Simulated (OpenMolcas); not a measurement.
# Ir⁵⁺ among point charges: CASSCF and CASPT2 levels and susceptibility, part 2 of 2

Aim: the splitting of the states of Ir⁵⁺ in the field of 6 point charges, its lowest levels with spin-orbit coupling and its magnetic susceptibility.

OpenMolcas 26.06; ANO-RCC-VTZP, DKH2, active space 4 electrons in 5 orbitals (5d), orbitals: per spin and parity. Surroundings: 6 point charges of -1.7 e arranged as an octahedron (Oh), 1.8 Å from the ion. The steps go on from the part before.

## 7. CASPT2: IPEA 0.25, imaginary shift 0.1 (closed shells correlated: 5s 5p)

Input file a.inp:

```
>>> COPY JOB001 $Project.JobIph
&CASPT2
Multistate=5 1 2 3 4 5
NoMult
Frozen=14 16
IPEA=0.25
Imaginary=0.1
MaxIter=60
WThr=0.0 0.3 0.05
PrWF=0.5
NoMix
>>> COPY JOB002 $Project.JobIph
&CASPT2
Multistate=45 1 2 3 4 5 6 7 8 9 10 11 12 13 14 15 16 17 18 19 20 21 22
23 24 25 26 27 28 29 30 31 32 33 34 35 36 37 38 39 40 41 42 43 44 45
NoMult
Frozen=14 16
IPEA=0.25
Imaginary=0.1
MaxIter=60
WThr=0.0 0.3 0.05
PrWF=0.5
NoMix
>>> COPY JOB003 $Project.JobIph
&CASPT2
Multistate=50 1 2 3 4 5 6 7 8 9 10 11 12 13 14 15 16 17 18 19 20 21 22
23 24 25 26 27 28 29 30 31 32 33 34 35 36 37 38 39 40 41 42 43 44 45 46
47 48 49 50
NoMult
Frozen=14 16
IPEA=0.25
Imaginary=0.1
MaxIter=60
WThr=0.0 0.3 0.05
PrWF=0.5
NoMix
```

The log of the run:

```text
Orbital specifications:
      -----------------------

      Symmetry species                           1   2
                                                ag  au
      Frozen orbitals                           14  16
      Inactive orbitals                          1   3
      Active orbitals                            5   0
      Secondary orbitals                        22  23
      Deleted orbitals                           0   0
      Number of basis functions                 42  42
Type of calculation                        SS-CASPT2
      Fock operator                              state-specific
      IPEA shift                                 0.25
      Real shift                                 0.00
      Imaginary shift                            0.10
      The input orbitals will be transformed to quasi-canonical
Reference energy:      -17820.2049317336
      E2 (Non-variational):      -0.2609790794
      Shift correction:          -0.0000687880
      E2 (Variational):          -0.2610478674
      Total energy:          -17820.4659796010
      Residual norm:              0.0000000568
      Reference weight:           0.96192
      Contributions to the CASPT2 correlation energy
      Active & Virtual Only:         -0.0318481702
      One Inactive Excited:          -0.1317886016
      Two Inactive Excited:          -0.0973423076
Reference energy:      -17820.2049317336
      E2 (Non-variational):      -0.2609969084
      Shift correction:          -0.0000688108
      E2 (Variational):          -0.2610657193
      Total energy:          -17820.4659974529
      Residual norm:              0.0000000604
      Reference weight:           0.96191
      Contributions to the CASPT2 correlation energy
      Active & Virtual Only:         -0.0318481312
      One Inactive Excited:          -0.1318069108
      Two Inactive Excited:          -0.0973418664
::    CASPT2 Root  1     Total energy: -17820.46597960
::    CASPT2 Root  2     Total energy: -17820.46599745
::    CASPT2 Root  3     Total energy: -17820.41396602
::    CASPT2 Root  4     Total energy: -17820.41396603
::    CASPT2 Root  5     Total energy: -17820.41321584
Orbital specifications:
      -----------------------

      Symmetry species                           1   2
                                                ag  au
      Frozen orbitals                           14  16
      Inactive orbitals                          1   3
      Active orbitals                            5   0
      Secondary orbitals                        22  23
      Deleted orbitals                           0   0
      Number of basis functions                 42  42
Type of calculation                        SS-CASPT2
      Fock operator                              state-specific
      IPEA shift                                 0.25
      Real shift                                 0.00
      Imaginary shift                            0.10
      The input orbitals will be transformed to quasi-canonical
Reference energy:      -17820.1542725781
      E2 (Non-variational):      -0.2681638244
      Shift correction:          -0.0000821456
      E2 (Variational):          -0.2682459700
      Total energy:          -17820.4225185481
      Residual norm:              0.0000007053
      Reference weight:           0.95987
      Contributions to the CASPT2 correlation energy
      Active & Virtual Only:         -0.0400157603
      One Inactive Excited:          -0.1296129427
      Two Inactive Excited:          -0.0985351214
Reference energy:      -17820.1542725781
      E2 (Non-variational):      -0.2681627884
      Shift correction:          -0.0000820210
      E2 (Variational):          -0.2682448094
      Total energy:          -17820.4225173875
      Residual norm:              0.0000007008
      Reference weight:           0.95988
      Contributions to the CASPT2 correlation energy
      Active & Virtual Only:         -0.0400130077
      One Inactive Excited:          -0.1296148065
      Two Inactive Excited:          -0.0985349741
::    CASPT2 Root  1     Total energy: -17820.42251855
::    CASPT2 Root  2     Total energy: -17820.42251739
::    CASPT2 Root  3     Total energy: -17820.42257685
::    CASPT2 Root  4     Total energy: -17820.38378224
::    CASPT2 Root  5     Total energy: -17820.38376303
::    CASPT2 Root  6     Total energy: -17820.38207974
::    CASPT2 Root  7     Total energy: -17820.38270661
::    CASPT2 Root  8     Total energy: -17820.38202306
::    CASPT2 Root  9     Total energy: -17820.37906828
::    CASPT2 Root 10     Total energy: -17820.37831590
::    CASPT2 Root 11     Total energy: -17820.37835579
::    CASPT2 Root 12     Total energy: -17820.37167172
::    CASPT2 Root 13     Total energy: -17820.37070132
::    CASPT2 Root 14     Total energy: -17820.35548468
::    CASPT2 Root 15     Total energy: -17820.35563436
::    CASPT2 Root 16     Total energy: -17820.33892480
::    CASPT2 Root 17     Total energy: -17820.33892745
::    CASPT2 Root 18     Total energy: -17820.33890841
::    CASPT2 Root 19     Total energy: -17820.33076815
::    CASPT2 Root 20     Total energy: -17820.33063174
::    CASPT2 Root 21     Total energy: -17820.33063624
::    CASPT2 Root 22     Total energy: -17820.32654576
::    CASPT2 Root 23     Total energy: -17820.32669113
::    CASPT2 Root 24     Total energy: -17820.32640360
::    CASPT2 Root 25     Total energy: -17820.31540121
::    CASPT2 Root 26     Total energy: -17820.31489841
::    CASPT2 Root 27     Total energy: -17820.31487966
::    CASPT2 Root 28     Total energy: -17820.31161656
::    CASPT2 Root 29     Total energy: -17820.31161387
::    CASPT2 Root 30     Total energy: -17820.30835479
Orbital specifications:
      -----------------------

      Symmetry species                           1   2
                                                ag  au
      Frozen orbitals                           14  16
      Inactive orbitals                          1   3
      Active orbitals                            5   0
      Secondary orbitals                        22  23
      Deleted orbitals                           0   0
      Number of basis functions                 42  42
Type of calculation                        SS-CASPT2
      Fock operator                              state-specific
      IPEA shift                                 0.25
      Real shift                                 0.00
      Imaginary shift                            0.10
      The input orbitals will be transformed to quasi-canonical
Reference energy:      -17820.1071246509
      E2 (Non-variational):      -0.2731972170
      Shift correction:          -0.0000817049
      E2 (Variational):          -0.2732789219
      Total energy:          -17820.3804035727
      Residual norm:              0.0000004383
      Reference weight:           0.95880
      Contributions to the CASPT2 correlation energy
      Active & Virtual Only:         -0.0424208302
      One Inactive Excited:          -0.1321774692
      Two Inactive Excited:          -0.0985989175
Reference energy:      -17820.1071246509
      E2 (Non-variational):      -0.2732128668
      Shift correction:          -0.0000817298
      E2 (Variational):          -0.2732945966
      Total energy:          -17820.3804192474
      Residual norm:              0.0000004396
      Reference weight:           0.95880
      Contributions to the CASPT2 correlation energy
      Active & Virtual Only:         -0.0424286700
      One Inactive Excited:          -0.1321821620
      Two Inactive Excited:          -0.0986020348
::    CASPT2 Root  1     Total energy: -17820.38040357
::    CASPT2 Root  2     Total energy: -17820.38041925
::    CASPT2 Root  3     Total energy: -17820.38042133
::    CASPT2 Root  4     Total energy: -17820.37850081
::    CASPT2 Root  5     Total energy: -17820.37861162
::    CASPT2 Root  6     Total energy: -17820.35372389
::    CASPT2 Root  7     Total energy: -17820.34293695
::    CASPT2 Root  8     Total energy: -17820.34241284
::    CASPT2 Root  9     Total energy: -17820.34231875
::    CASPT2 Root 10     Total energy: -17820.34259009
::    CASPT2 Root 11     Total energy: -17820.33415324
::    CASPT2 Root 12     Total energy: -17820.33384915
::    CASPT2 Root 13     Total energy: -17820.33380496
::    CASPT2 Root 14     Total energy: -17820.32792020
::    CASPT2 Root 15     Total energy: -17820.32833295
::    CASPT2 Root 16     Total energy: -17820.29184928
::    CASPT2 Root 17     Total energy: -17820.29201391
::    CASPT2 Root 18     Total energy: -17820.29222183
::    CASPT2 Root 19     Total energy: -17820.28691058
::    CASPT2 Root 20     Total energy: -17820.28698647
::    CASPT2 Root 21     Total energy: -17820.28529553
::    CASPT2 Root 22     Total energy: -17820.28034992
::    CASPT2 Root 23     Total energy: -17820.28020257
::    CASPT2 Root 24     Total energy: -17820.28030256
::    CASPT2 Root 25     Total energy: -17820.27890744
::    CASPT2 Root 26     Total energy: -17820.27882195
::    CASPT2 Root 27     Total energy: -17820.27881331
::    CASPT2 Root 28     Total energy: -17820.26760445
::    CASPT2 Root 29     Total energy: -17820.25235498
::    CASPT2 Root 30     Total energy: -17820.25249413
```

This run took 30 s in all on 1 thread, shared host.

SS-CASPT2: lowest energy less the reference's lowest, -0.2611 hartree; reference weights 0.948 to 0.962.

Spin-free states, with their symmetry labels:

| state | degeneracy | E (cm-1) | free-ion L (%) |
| --- | --- | --- | --- |
| 5E | 2 | 0 | D (100) |
| 3T1 | 3 | 9536 | H (47) |
| 5T2 | 3 | 11473 | D (100) |
| 3E | 2 | 18044 | H (90) |
| 3T1 | 3 | 18374 | H (43) |
| 1T2 | 3 | 18781 | G (50) |
| 3T2 | 3 | 19184 | F (52) |
| 1E | 2 | 19189 | I (71) |
| 3A2 | 1 | 20700 | F (100) |
| 3A1 | 1 | 20913 | G (100) |
| 3E | 2 | 24236 | G (62) |
| 1A1 | 1 | 24639 | G (41) |
| 1A2 | 1 | 27007 | I (96) |
| 1T2 | 3 | 27116 | I (60) |
| 3T1 | 3 | 27888 | H (59) |
| 1T1 | 3 | 28982 | I (47) |
| 3T2 | 3 | 29697 | H (44) |
| 1E | 2 | 30257 | D (57) |
| 3T1 | 3 | 30604 | F (38) |
| 3T2 | 3 | 33125 | F (31) |
| 3E | 2 | 33881 | D (64) |
| 3T2 | 3 | 34549 | D (52) |
| 3T1 | 3 | 37616 | P (41) |
| 1T2 | 3 | 38180 | I (88) |

With spin-orbit coupling:

```
E (cm-1)  Degeneracy  Label  2S+1
       0           1     A1     5
    5920           3     T1     5
    9360           2      E     5
   10440           3     T2     5
   11850           1     A2     5
   16220           3     T2     3
   17700           1     A1     3
   17740           2      E     3
   18000           3     T1     3
   20130           1     A1     5
   20470           3     T2     5
   20640           3     T1     5
   23080           3     T1     5
   23160           2      E     3
   23750           3     T2     3
   27450           3     T1     3
   27900           3     T2     3
   29700           3     T2     3
   30050           2      E     1
   30350           3     T1     3
   31480           1     A1     3
   31820           3     T1     3
   32070           2      E     3
   32700           3     T2     3
```

Powder χT (cm³ K/mol): 0.00 at 2 K, 0.00 at 5 K, 0.00 at 10 K, 0.00 at 20 K, 0.01 at 50 K, 0.02 at 100 K, 0.03 at 150 K, 0.04 at 200 K, 0.05 at 250 K, 0.07 at 300 K.

A ligand-field fit to the states below 45000 cm-1 gives 10Dq = 11524 cm-1, B = 715 cm-1 and C = 3563 cm-1 (C/B = 4.98), with a deviation of 363 cm-1.

## 8. The methods side by side

A. CASSCF
B. SS-CASPT2, IPEA 0.25, imaginary shift 0.1 (closed shells correlated: 5s 5p)

| method | ground state | first state of that spin (cm-1) | first gap with spin-orbit (cm-1) | χT at 300 K |
| --- | --- | --- | --- | --- |
| A | 5E | 5T2 11590 | 5311.8 | 0.08 |
| B | 5E | 5T2 11470 | 5919.7 | 0.07 |

## 9. What came out

What follows sums up all 2 parts.

| quantity | value |
| --- | --- |
| method | SS-CASPT2, IPEA 0.25, imaginary shift 0.1 (closed shells correlated: 5s 5p) |
| spin-free ground state | 5E, 2-fold in its orbital part |
| first state of the same spin within the active space | 5T2 at 11500 cm⁻¹ |
| lowest level | 1-fold A1 |
| next level | 5919.7 cm⁻¹ |
| χT at 300 K | 0.07 cm³ K/mol |
| effective moment at 300 K | 0.72 μB |

Cost by method:

| method | time of its own steps | time with the reference |
| --- | --- | --- |
| A. CASSCF | 45 s | 45 s |
| B. SS-CASPT2, IPEA 0.25, imaginary shift 0.1, +5s 5p | 30 s | 76 s |

Times are of one thread on a shared host.

What this shows: The spin-free ground state (5E) comes to 100 % from free-ion D terms and keeps the highest spin of the shell. χT at 300 K is 0.07, against 3.01 cm³ K/mol for the spin alone, so spin-orbit coupling lowers it. An active space of the d shell alone favours high spin; real ions in strong fields can be low spin. A ligand-field fit to the states below 45000 cm-1 gives 10Dq = 11524 cm-1, B = 715 cm-1 and C = 3563 cm-1 (C/B = 4.98), with a deviation of 363 cm-1. CASPT2 does not keep the components of a term degenerate, and the means are used. An orbital doublet at a regular site is open to a Jahn-Teller distortion, which this geometry leaves out. The field of point charges can differ much from that of real complexes. With metal d orbitals alone active, the gaps between spin states are rough; where two lie within a few thousand cm-1, their order is open. Point charges carry no covalency, so the field is a model and not that of real ligands.
